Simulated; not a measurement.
# Si5H12: single points with varied inputs, part 2 of 2

Gaussian basis; the settings change from run to run. Earlier steps stand in the parts before.

### 6 CAM-B3LYP/6-31++G**

Set apart from the defaults: multiplicity 3, restricted open-shell orbitals, the search for lower states set to light.

The input, in.yaml:

```yaml
crystal:
  periodic: [false, false, false]
  atoms:
    - {symbol: Si, position_ang: [-2.540926, 0.396630, -0.634364]}
    - {symbol: Si, position_ang: [-1.228163, -1.508890, -0.297131]}
    - {symbol: Si, position_ang: [0.910032, -1.150620, -1.175010]}
    - {symbol: Si, position_ang: [1.723948, 0.879900, -0.347265]}
    - {symbol: Si, position_ang: [1.501030, 0.919981, 1.980143]}
    - {symbol: H, position_ang: [-1.925008, 1.555472, 0.066376]}
    - {symbol: H, position_ang: [-3.921528, 0.203695, -0.115533]}
    - {symbol: H, position_ang: [-2.614622, 0.709583, -2.087047]}
    - {symbol: H, position_ang: [-1.871700, -2.693628, -0.931225]}
    - {symbol: H, position_ang: [-1.110846, -1.769052, 1.165416]}
    - {symbol: H, position_ang: [0.838990, -1.113265, -2.662921]}
    - {symbol: H, position_ang: [1.826542, -2.255768, -0.776314]}
    - {symbol: H, position_ang: [0.926440, 1.993430, -0.934126]}
    - {symbol: H, position_ang: [3.150536, 1.076499, -0.729188]}
    - {symbol: H, position_ang: [0.064091, 0.794751, 2.344762]}
    - {symbol: H, position_ang: [2.030968, 2.185527, 2.554830]}
    - {symbol: H, position_ang: [2.240223, -0.224225, 2.578599]}
basis:
  gaussian: {orbitals: "6-31++G**"}
magnetization: {spin_polarized: false, initial_magnetization: 2}
hamiltonian: {xc: {name: CAM-B3LYP}}
scf: {lower_state_search: light}
output: {forces: true}
```

The run is started by

```sh
$ dft run in.yaml --threads 4 --pin off --events-out ev --progress --plain --max-ram 11315MiB
```

Output:

```text
Functional definition: CAM-B3LYP
  name "CAM-B3LYP"
  cite "Yanai, Tew & Handy, Chem. Phys. Lett. 393, 51 (2004) doi:10.1016/j.cplett.2004.06.011"
  cite "Iikura, Tsuneda, Yanai & Hirao, J. Chem. Phys. 115, 3540 (2001) doi:10.1063/1.1383587"
  cite "Becke, Phys. Rev. A 38, 3098 (1988) doi:10.1103/PhysRevA.38.3098"
  cite "Lee, Yang & Parr, Phys. Rev. B 37, 785 (1988) doi:10.1103/PhysRevB.37.785"
  cite "Vosko, Wilk & Nusair, Can. J. Phys. 58, 1200 (1980) doi:10.1139/p80-159"
  parameter alpha = 0.19
  parameter beta = 0.46
  parameter omega = 0.33/bohr
  parameter ac = 0.81
  # Exact exchange under (alpha + beta erf(omega r))/r, Becke's under what is left of 1/r.
  exchange = (1 - alpha - beta)*b88_x + beta*b88_x_sr(omega) + alpha*exact_x + beta*exact_x_lr(omega)
  correlation = (1 - ac)*vwn5_c + ac*lyp_c
1629 factors; integrals over basis functions are off by at most 1.9e-3 eV
627 factors; integrals over basis functions are off by at most 2.0e-5 eV
mean field evaluation 1: about -39574.1456 eV, gradient 1.3e1 eV
mean field evaluation 2: about -39574.3088 eV, gradient 1.3e1 eV
mean field evaluation 4: about -39575.2091 eV, gradient 2.7e0 eV
mean field evaluation 8: about -39575.2522 eV, gradient 3.0e-1 eV
mean field evaluation 16: about -39575.2557 eV, gradient 5.9e-2 eV
mean field evaluation 32: about -39575.4280 eV, gradient 1.3e-5 eV
mean field evaluation 64: about -39575.4164 eV, gradient 7.2e-1 eV
mean field -39575.42802653 eV, -1454.3701547862 hartree, gradient 8.2e-7 eV, S^2 2.000000; 6 other end points of the search recorded, 0 dependent functions left out
the calculation of the forces begins
reference -39575.42825539 eV, -1454.3701631968 hartree; 42, 40 occupied and 145, 147 virtual orbitals, 1629 factors
Total energy: -39575.42825539 eV, -1454.3701631968 hartree
Atom 0 at    -2.540926     0.396630    -0.634364 Å, force    -0.124718     0.107415    -0.006113 eV/Å
Atom 1 at    -1.228163    -1.508890    -0.297131 Å, force    -0.111006     0.373858     0.394111 eV/Å
Atom 2 at     0.910032    -1.150620    -1.175010 Å, force    -0.252718    -1.270762    -0.722274 eV/Å
Atom 3 at     1.723948     0.879900    -0.347265 Å, force     0.293110     0.711392     0.271456 eV/Å
Atom 4 at     1.501030     0.919981     1.980143 Å, force    -0.061889     0.054042     1.064297 eV/Å
Atom 5 at    -1.925008     1.555472     0.066376 Å, force    -0.051410    -0.048854    -0.044620 eV/Å
Atom 6 at    -3.921528     0.203695    -0.115533 Å, force     0.068054     0.014349    -0.021326 eV/Å
Atom 7 at    -2.614622     0.709583    -2.087047 Å, force     0.000189    -0.011296     0.069750 eV/Å
Atom 8 at    -1.871700    -2.693628    -0.931225 Å, force     0.187041    -0.013024    -0.118493 eV/Å
Atom 9 at    -1.110846    -1.769052     1.165416 Å, force    -0.022851    -0.040909    -0.160470 eV/Å
Atom 10 at     0.838990    -1.113265    -2.662921 Å, force    -0.201692    -0.460499    -0.838951 eV/Å
Atom 11 at     1.826542    -2.255768    -0.776314 Å, force     0.140569     0.370604     0.023710 eV/Å
Atom 12 at     0.926440     1.993430    -0.934126 Å, force    -0.109308    -0.212638     0.019651 eV/Å
Atom 13 at     3.150536     1.076499    -0.729188 Å, force    -0.065251    -0.245970    -0.004621 eV/Å
Atom 14 at     0.064091     0.794751     2.344762 Å, force     0.108603     0.052919    -0.286401 eV/Å
Atom 15 at     2.030968     2.185527     2.554830 Å, force     0.174313     0.502625     0.641475 eV/Å
Atom 16 at     2.240223    -0.224225     2.578599 Å, force     0.028964     0.116746    -0.281181 eV/Å
Dipole moment:    -0.013736    -0.002915    -0.018191 e Å
```

Wall time 44 s (4 threads of Arm Neoverse V1, shared host); peak memory 0.95 GiB.

Largest force 1.483 eV/Å, dipole 0.11 D.

### 7 r2SCAN0/aug-cc-pVDZ

Options: atoms shaken by 0.15 Å, D4 dispersion.

The input, in.yaml:

```yaml
crystal:
  periodic: [false, false, false]
  atoms:
    - {symbol: Si, position_ang: [-2.834058, 0.394226, -0.640394]}
    - {symbol: Si, position_ang: [-1.458625, -1.708720, -0.513147]}
    - {symbol: Si, position_ang: [0.951720, -1.228653, -1.226038]}
    - {symbol: Si, position_ang: [1.557614, 0.873110, -0.204664]}
    - {symbol: Si, position_ang: [1.492644, 0.961622, 2.106372]}
    - {symbol: H, position_ang: [-1.977657, 1.406491, -0.022475]}
    - {symbol: H, position_ang: [-4.143563, 0.055947, -0.406724]}
    - {symbol: H, position_ang: [-2.713368, 0.737434, -1.973691]}
    - {symbol: H, position_ang: [-2.105009, -2.640669, -0.861100]}
    - {symbol: H, position_ang: [-1.050521, -1.539505, 1.078688]}
    - {symbol: H, position_ang: [0.921965, -0.958532, -2.725344]}
    - {symbol: H, position_ang: [2.115673, -2.058741, -0.656222]}
    - {symbol: H, position_ang: [0.762845, 1.807092, -1.193097]}
    - {symbol: H, position_ang: [3.172923, 1.286259, -0.799823]}
    - {symbol: H, position_ang: [0.181277, 1.101075, 2.212139]}
    - {symbol: H, position_ang: [1.931605, 2.139470, 2.428665]}
    - {symbol: H, position_ang: [2.211495, -0.250907, 2.597674]}
basis:
  gaussian: {orbitals: aug-cc-pVDZ}
hamiltonian: {xc: {name: r2SCAN0}, dispersion: d4}
output: {forces: true}
```

Same command.

Output:

```text
Functional definition: r2SCAN0
  name "r2SCAN0"
  cite "Bursch, Neugebauer, Ehlert & Grimme, J. Chem. Phys. 156, 134105 (2022) doi:10.1063/5.0086040"
  cite "Furness, Kaplan, Ning, Perdew & Sun, J. Phys. Chem. Lett. 11, 8208 (2020) doi:10.1021/acs.jpclett.0c02405"
  cite "Furness, Kaplan, Ning, Perdew & Sun, J. Phys. Chem. Lett. 11, 9248 (2020) doi:10.1021/acs.jpclett.0c03077"
  parent r2scan
  parameter a = 0.25
  parameter k0 = 0.174
  parameter k1 = 0.065
  parameter a1 = 4.9479
  exchange = (1 - a)*r2scan_x(k0 = k0, k1 = k1, a1 = a1) + a*exact_x
  correlation = r2scan_c
2396 factors; integrals over basis functions are off by at most 7.5e-4 eV
mean field evaluation 1: about -39573.1616 eV, gradient 1.8e1 eV
mean field evaluation 2: about -39574.0244 eV, gradient 1.0e1 eV
mean field evaluation 4: about -39574.4543 eV, gradient 6.5e-1 eV
mean field evaluation 8: about -39574.4977 eV, gradient 7.0e-2 eV
mean field evaluation 16: about -39574.4977 eV, gradient 3.3e-5 eV
mean field -39574.49771628 eV, -1454.3359665153 hartree, gradient 3.3e-5 eV, S^2 0.000000; 0 other end points of the search recorded, 0 dependent functions left out
the calculation of the forces begins
reference -39574.49775938 eV, -1454.3359680991 hartree; 41, 41 occupied and 202, 202 virtual orbitals, 2396 factors
Total energy: -39574.66655493 eV, -1454.3421712214 hartree
Atom 0 at    -2.834058     0.394226    -0.640394 Å, force     3.741456    -1.806955     0.281911 eV/Å
Atom 1 at    -1.458625    -1.708720    -0.513147 Å, force     7.266340    10.767388     4.998282 eV/Å
Atom 2 at     0.951720    -1.228653    -1.226038 Å, force    -0.728866     0.507681     0.503535 eV/Å
Atom 3 at     1.557614     0.873110    -0.204664 Å, force     1.795838     0.611713    -3.094481 eV/Å
Atom 4 at     1.492644     0.961622     2.106372 Å, force     1.867049    -4.258189    -2.455420 eV/Å
Atom 5 at    -1.977657     1.406491    -0.022475 Å, force    -0.284169     0.428908     0.879885 eV/Å
Atom 6 at    -4.143563     0.055947    -0.406724 Å, force    -2.561697    -0.213366     1.050830 eV/Å
Atom 7 at    -2.713368     0.737434    -1.973691 Å, force    -0.090189     0.707159    -2.577009 eV/Å
Atom 8 at    -2.105009    -2.640669    -0.861100 Å, force    -5.585835    -8.863642    -2.968221 eV/Å
Atom 9 at    -1.050521    -1.539505     1.078688 Å, force    -0.763542    -0.796249    -1.557264 eV/Å
Atom 10 at     0.921965    -0.958532    -2.725344 Å, force     0.389563    -0.333122     0.460630 eV/Å
Atom 11 at     2.115673    -2.058741    -0.656222 Å, force    -0.790489    -0.218308    -0.624927 eV/Å
Atom 12 at     0.762845     1.807092    -1.193097 Å, force     0.285841    -0.247028     1.260774 eV/Å
Atom 13 at     3.172923     1.286259    -0.799823 Å, force    -2.189454    -0.822664     0.941468 eV/Å
Atom 14 at     0.181277     1.101075     2.212139 Å, force    -4.471981    -0.228138     1.012044 eV/Å
Atom 15 at     1.931605     2.139470     2.428665 Å, force     2.351133     4.583418     1.663621 eV/Å
Atom 16 at     2.211495    -0.250907     2.597674 Å, force    -0.230997     0.181395     0.224343 eV/Å
Dipole moment:    -0.292325    -0.126368     0.287579 e Å
```

It took 19 s on 4 threads of Arm Neoverse V1, shared host; peak memory 1.1 GiB.

Largest force 13.918 eV/Å, dipole 2.06 D.

### 8 CAM-B3LYP/aug-cc-pVDZ

This run has charge -1, multiplicity 2, D3(BJ) with three-body dispersion, high accuracy.

The input, in.yaml:

```yaml
crystal:
  periodic: [false, false, false]
  atoms:
    - {symbol: Si, position_ang: [-2.540926, 0.396630, -0.634364]}
    - {symbol: Si, position_ang: [-1.228163, -1.508890, -0.297131]}
    - {symbol: Si, position_ang: [0.910032, -1.150620, -1.175010]}
    - {symbol: Si, position_ang: [1.723948, 0.879900, -0.347265]}
    - {symbol: Si, position_ang: [1.501030, 0.919981, 1.980143]}
    - {symbol: H, position_ang: [-1.925008, 1.555472, 0.066376]}
    - {symbol: H, position_ang: [-3.921528, 0.203695, -0.115533]}
    - {symbol: H, position_ang: [-2.614622, 0.709583, -2.087047]}
    - {symbol: H, position_ang: [-1.871700, -2.693628, -0.931225]}
    - {symbol: H, position_ang: [-1.110846, -1.769052, 1.165416]}
    - {symbol: H, position_ang: [0.838990, -1.113265, -2.662921]}
    - {symbol: H, position_ang: [1.826542, -2.255768, -0.776314]}
    - {symbol: H, position_ang: [0.926440, 1.993430, -0.934126]}
    - {symbol: H, position_ang: [3.150536, 1.076499, -0.729188]}
    - {symbol: H, position_ang: [0.064091, 0.794751, 2.344762]}
    - {symbol: H, position_ang: [2.030968, 2.185527, 2.554830]}
    - {symbol: H, position_ang: [2.240223, -0.224225, 2.578599]}
basis:
  gaussian: {orbitals: aug-cc-pVDZ}
total_charge: -1
magnetization: {spin_polarized: true, initial_magnetization: 1}
hamiltonian: {xc: {name: CAM-B3LYP}, dispersion: d3bjatm}
accuracy: high
```

The command is unchanged.

Output:

```text
Functional definition: CAM-B3LYP
  name "CAM-B3LYP"
  cite "Yanai, Tew & Handy, Chem. Phys. Lett. 393, 51 (2004) doi:10.1016/j.cplett.2004.06.011"
  cite "Iikura, Tsuneda, Yanai & Hirao, J. Chem. Phys. 115, 3540 (2001) doi:10.1063/1.1383587"
  cite "Becke, Phys. Rev. A 38, 3098 (1988) doi:10.1103/PhysRevA.38.3098"
  cite "Lee, Yang & Parr, Phys. Rev. B 37, 785 (1988) doi:10.1103/PhysRevB.37.785"
  cite "Vosko, Wilk & Nusair, Can. J. Phys. 58, 1200 (1980) doi:10.1139/p80-159"
  parameter alpha = 0.19
  parameter beta = 0.46
  parameter omega = 0.33/bohr
  parameter ac = 0.81
  # Exact exchange under (alpha + beta erf(omega r))/r, Becke's under what is left of 1/r.
  exchange = (1 - alpha - beta)*b88_x + beta*b88_x_sr(omega) + alpha*exact_x + beta*exact_x_lr(omega)
  correlation = (1 - ac)*vwn5_c + ac*lyp_c
4860 factors; integrals over basis functions are off by at most 3.8e-9 eV
1194 factors; integrals over basis functions are off by at most 2.4e-9 eV
mean field evaluation 1: about -39581.4851 eV, gradient 8.5e0 eV
mean field evaluation 2: about -39582.3324 eV, gradient 2.4e0 eV
mean field evaluation 4: about -39582.4745 eV, gradient 4.8e-1 eV
mean field evaluation 8: about -39582.5760 eV, gradient 1.8e-1 eV
mean field evaluation 16: about -39582.5886 eV, gradient 2.1e-2 eV
mean field evaluation 32: about -39582.5889 eV, gradient 2.4e-3 eV
mean field evaluation 64: about -39582.6485 eV, gradient 6.0e-8 eV
mean field evaluation 96: about -39582.5962 eV, gradient 6.0e-1 eV
mean field evaluation 128: about -39582.5833 eV, gradient 1.6e0 eV
mean field -39582.64846963 eV, -1454.6355011761 hartree, gradient 6.0e-8 eV, S^2 0.750285; 9 other end points of the search recorded, 0 dependent functions left out
reference -39582.64848648 eV, -1454.6355017954 hartree; 42, 41 occupied and 201, 202 virtual orbitals, 4860 factors
Total energy: -39583.16139437 eV, -1454.6543508127 hartree
```

Run time: 6.1 min. Hardware: 4 threads of Arm Neoverse V1, shared host; peak memory 3.9 GiB.

⟨S²⟩ 0.750.

### 9 PBE0/aug-pcseg-2

Options: atoms shaken by 0.15 Å, density fitting with def2-universal-jkfit, high accuracy.

The input, in.yaml:

```yaml
crystal:
  periodic: [false, false, false]
  atoms:
    - {symbol: Si, position_ang: [-2.657295, 0.251563, -0.567314]}
    - {symbol: Si, position_ang: [-1.008819, -1.648289, -0.232253]}
    - {symbol: Si, position_ang: [0.750486, -0.881128, -1.090342]}
    - {symbol: Si, position_ang: [1.841704, 0.967560, -0.424657]}
    - {symbol: Si, position_ang: [1.420532, 1.030957, 2.011176]}
    - {symbol: H, position_ang: [-1.928208, 1.454037, 0.050165]}
    - {symbol: H, position_ang: [-3.955429, 0.461226, 0.174933]}
    - {symbol: H, position_ang: [-2.719987, 0.709837, -2.075899]}
    - {symbol: H, position_ang: [-1.955888, -2.739789, -0.780127]}
    - {symbol: H, position_ang: [-1.075705, -1.844392, 1.048094]}
    - {symbol: H, position_ang: [0.871059, -1.035615, -2.764365]}
    - {symbol: H, position_ang: [1.888429, -2.147223, -0.679574]}
    - {symbol: H, position_ang: [0.928240, 1.848468, -0.814923]}
    - {symbol: H, position_ang: [3.409974, 1.258765, -0.661590]}
    - {symbol: H, position_ang: [-0.007020, 0.558208, 2.324849]}
    - {symbol: H, position_ang: [2.087673, 2.337297, 2.793459]}
    - {symbol: H, position_ang: [2.448407, -0.198491, 2.621756]}
basis:
  gaussian: {orbitals: aug-pcseg-2, fitting: {mean_field: def2-universal-jkfit}}
hamiltonian: {xc: {name: PBE0}}
accuracy: high
```

Same command.

Output:

```text
Functional definition: PBE0
  name "PBE0"
  cite "Adamo & Barone, J. Chem. Phys. 110, 6158 (1999) doi:10.1063/1.478522"
  cite "Perdew, Burke & Ernzerhof, Phys. Rev. Lett. 77, 3865 (1996) doi:10.1103/PhysRevLett.77.3865"
  parent pbe
  parameter a = 0.25
  parameter kappa = 0.804
  parameter beta = 0.06672455060314922
  exchange = (1 - a)*pbe_x(kappa = kappa, mu = beta*pi^2/3) + a*exact_x
  correlation = pbe_c(beta = beta)
856 factors; integrals over basis functions are off by at most 1.3e0 eV
mean field evaluation 1: about -39563.2086 eV, gradient 2.0e1 eV
mean field evaluation 2: about -39563.7751 eV, gradient 1.6e1 eV
mean field evaluation 4: about -39564.6866 eV, gradient 8.6e-1 eV
mean field evaluation 8: about -39564.6870 eV, gradient 2.0e-2 eV
mean field evaluation 16: about -39564.6870 eV, gradient 2.4e-6 eV
mean field -39564.68699007 eV, -1453.9754289771 hartree, gradient 2.4e-8 eV, S^2 0.000000; 0 other end points of the search recorded, 0 dependent functions left out
reference -39564.68699981 eV, -1453.9754293350 hartree; 41, 41 occupied and 485, 485 virtual orbitals, 856 factors
Total energy: -39564.68699981 eV, -1453.9754293350 hartree
```

It took 32 s on 4 threads of Arm Neoverse V1, shared host; peak memory 1.8 GiB.

### 10 wB97M-V/aug-cc-pVDZ

The input, in.yaml:

```yaml
crystal:
  periodic: [false, false, false]
  atoms:
    - {symbol: Si, position_ang: [-2.540926, 0.396630, -0.634364]}
    - {symbol: Si, position_ang: [-1.228163, -1.508890, -0.297131]}
    - {symbol: Si, position_ang: [0.910032, -1.150620, -1.175010]}
    - {symbol: Si, position_ang: [1.723948, 0.879900, -0.347265]}
    - {symbol: Si, position_ang: [1.501030, 0.919981, 1.980143]}
    - {symbol: H, position_ang: [-1.925008, 1.555472, 0.066376]}
    - {symbol: H, position_ang: [-3.921528, 0.203695, -0.115533]}
    - {symbol: H, position_ang: [-2.614622, 0.709583, -2.087047]}
    - {symbol: H, position_ang: [-1.871700, -2.693628, -0.931225]}
    - {symbol: H, position_ang: [-1.110846, -1.769052, 1.165416]}
    - {symbol: H, position_ang: [0.838990, -1.113265, -2.662921]}
    - {symbol: H, position_ang: [1.826542, -2.255768, -0.776314]}
    - {symbol: H, position_ang: [0.926440, 1.993430, -0.934126]}
    - {symbol: H, position_ang: [3.150536, 1.076499, -0.729188]}
    - {symbol: H, position_ang: [0.064091, 0.794751, 2.344762]}
    - {symbol: H, position_ang: [2.030968, 2.185527, 2.554830]}
    - {symbol: H, position_ang: [2.240223, -0.224225, 2.578599]}
basis:
  gaussian: {orbitals: aug-cc-pVDZ}
hamiltonian: {xc: {name: wB97M-V}}
output: {forces: true}
```

Launched as before.

Output:

```text
Functional definition: wB97M-V
  name "wB97M-V"
  cite "Mardirossian & Head-Gordon, J. Chem. Phys. 144, 214110 (2016) doi:10.1063/1.4952647"
  cite "Becke, J. Chem. Phys. 107, 8554 (1997) doi:10.1063/1.475007"
  cite "Vydrov & Van Voorhis, J. Chem. Phys. 133, 244103 (2010) doi:10.1063/1.3521275"
  # Of w^i u^j: cxij and so on, Table III.
  parameter omega = 0.3/bohr
  parameter cx = 0.15
  parameter cx01 = 1.007
  parameter cx10 = 0.259
  parameter css00 = 0.443
  parameter css04 = -1.437
  parameter css10 = -4.535
  parameter css20 = -3.390
  parameter css43 = 4.278
  parameter cos00 = 1.000
  parameter cos10 = 1.358
  parameter cos20 = 2.924
  parameter cos21 = -8.812
  parameter cos60 = -1.390
  parameter cos61 = 9.142
  parameter b = 6.0
  parameter c = 0.01
  gx(w, u) = 1 - cx + cx01*u + cx10*w
  gss(w, u) = css00 + css04*u^4 + css10*w + css20*w^2 + css43*w^4*u^3
  gos(w, u) = cos00 + cos10*w + (cos20 + cos21*u)*w^2 + (cos60 + cos61*u)*w^6
  exchange = spin_sum(e_x_unif_sr(omega)*gx(b97_w, b97_u_x)) + cx*exact_x_sr(omega) + exact_x_lr(omega)
  correlation = spin_sum(e_c_pw_mod_same_spin*gss(b97_w, b97_u_same))
      + integral(e_c_pw_mod_opposite_spin*gos(b97_w_opposite, b97_u_opposite)) + vv10(b, c)
2396 factors; integrals over basis functions are off by at most 8.6e-4 eV
1054 factors; integrals over basis functions are off by at most 3.9e-6 eV
mean field evaluation 1: about -39578.1658 eV, gradient 1.3e1 eV
mean field evaluation 2: about -39578.9426 eV, gradient 3.0e0 eV
mean field evaluation 4: about -39578.9988 eV, gradient 2.2e-1 eV
mean field evaluation 8: about -39579.0473 eV, gradient 1.0e-2 eV
mean field -39579.04728139 eV, -1454.5031599491 hartree, gradient 3.2e-5 eV, S^2 0.000000; 0 other end points of the search recorded, 0 dependent functions left out
the calculation of the forces begins
reference -39579.04744421 eV, -1454.5031659329 hartree; 41, 41 occupied and 202, 202 virtual orbitals, 2396 factors
Total energy: -39579.04744421 eV, -1454.5031659329 hartree
Atom 0 at    -2.540926     0.396630    -0.634364 Å, force    -0.006402     0.001862    -0.000556 eV/Å
Atom 1 at    -1.228163    -1.508890    -0.297131 Å, force    -0.015081    -0.002239    -0.003224 eV/Å
Atom 2 at     0.910032    -1.150620    -1.175010 Å, force     0.008234    -0.010650    -0.011583 eV/Å
Atom 3 at     1.723948     0.879900    -0.347265 Å, force     0.010933     0.006254     0.009247 eV/Å
Atom 4 at     1.501030     0.919981     1.980143 Å, force     0.003183     0.003771     0.006231 eV/Å
Atom 5 at    -1.925008     1.555472     0.066376 Å, force     0.036326     0.065345     0.043401 eV/Å
Atom 6 at    -3.921528     0.203695    -0.115533 Å, force    -0.058365    -0.018304     0.028352 eV/Å
Atom 7 at    -2.614622     0.709583    -2.087047 Å, force     0.004693     0.011944    -0.078433 eV/Å
Atom 8 at    -1.871700    -2.693628    -0.931225 Å, force    -0.027553    -0.056117    -0.032220 eV/Å
Atom 9 at    -1.110846    -1.769052     1.165416 Å, force     0.007600    -0.014319     0.083076 eV/Å
Atom 10 at     0.838990    -1.113265    -2.662921 Å, force    -0.007241     0.009239    -0.074844 eV/Å
Atom 11 at     1.826542    -2.255768    -0.776314 Å, force     0.043736    -0.055298     0.027908 eV/Å
Atom 12 at     0.926440     1.993430    -0.934126 Å, force    -0.046431     0.063025    -0.034099 eV/Å
Atom 13 at     3.150536     1.076499    -0.729188 Å, force     0.068191     0.005977    -0.019342 eV/Å
Atom 14 at     0.064091     0.794751     2.344762 Å, force    -0.083640    -0.005109     0.018278 eV/Å
Atom 15 at     2.030968     2.185527     2.554830 Å, force     0.023915     0.059718     0.014646 eV/Å
Atom 16 at     2.240223    -0.224225     2.578599 Å, force     0.037902    -0.065099     0.023161 eV/Å
Dipole moment:     0.009545    -0.011948    -0.012375 e Å
```

Wall time 32 s (4 threads of Arm Neoverse V1, shared host); peak memory 1.6 GiB.

Largest force 0.086 eV/Å, dipole 0.09 D.

### 11 The runs in one table

```csv
level,charge,multiplicity,geometry,functions,energy (eV),time
B3LYP/def2-TZVPD,0,1,relaxed,323,-39587.780,21 s
PBE-QIDH/aug-cc-pVDZ,-1,2,"scaled, point charge",243,-39551.222,2.1 min
wB97M-V/ANO-RCC-VTZP,0,1,scaled,338,-39649.569,81 s
revPBE0/STO-3G,0,1,shaken,57,-39106.933,0.85 s
CAM-B3LYP/6-31++G**,0,3,relaxed,187,-39575.428,44 s
r2SCAN0/aug-cc-pVDZ,0,1,shaken,243,-39574.667,19 s
CAM-B3LYP/aug-cc-pVDZ,-1,2,relaxed,243,-39583.161,6.1 min
PBE0/aug-pcseg-2,0,1,shaken,526,-39564.687,32 s
wB97M-V/aug-cc-pVDZ,0,1,relaxed,243,-39579.047,32 s
```

### 12 What came out

This closing draws on all 2 parts.

```
                                         quantity                           value
                                             runs                               9
                                         quickest          revPBE0/STO-3G, 0.85 s
                                          slowest  CAM-B3LYP/aug-cc-pVDZ, 6.1 min
spread of total energies, same state and geometry                          8.7 eV
                  dipole, same state and geometry                  0.09 to 0.12 D
```

Run time spans a factor of 432, from revPBE0/STO-3G to CAM-B3LYP/aug-cc-pVDZ. The jobs differ in tasks and options as well as level. At the PBE0-D4/def2-TZVP geometry and in the same state, the sound runs without point charges leave forces up to 0.22 eV/Å (B3LYP/def2-TZVPD), against 13.9 eV/Å where the atoms were moved.
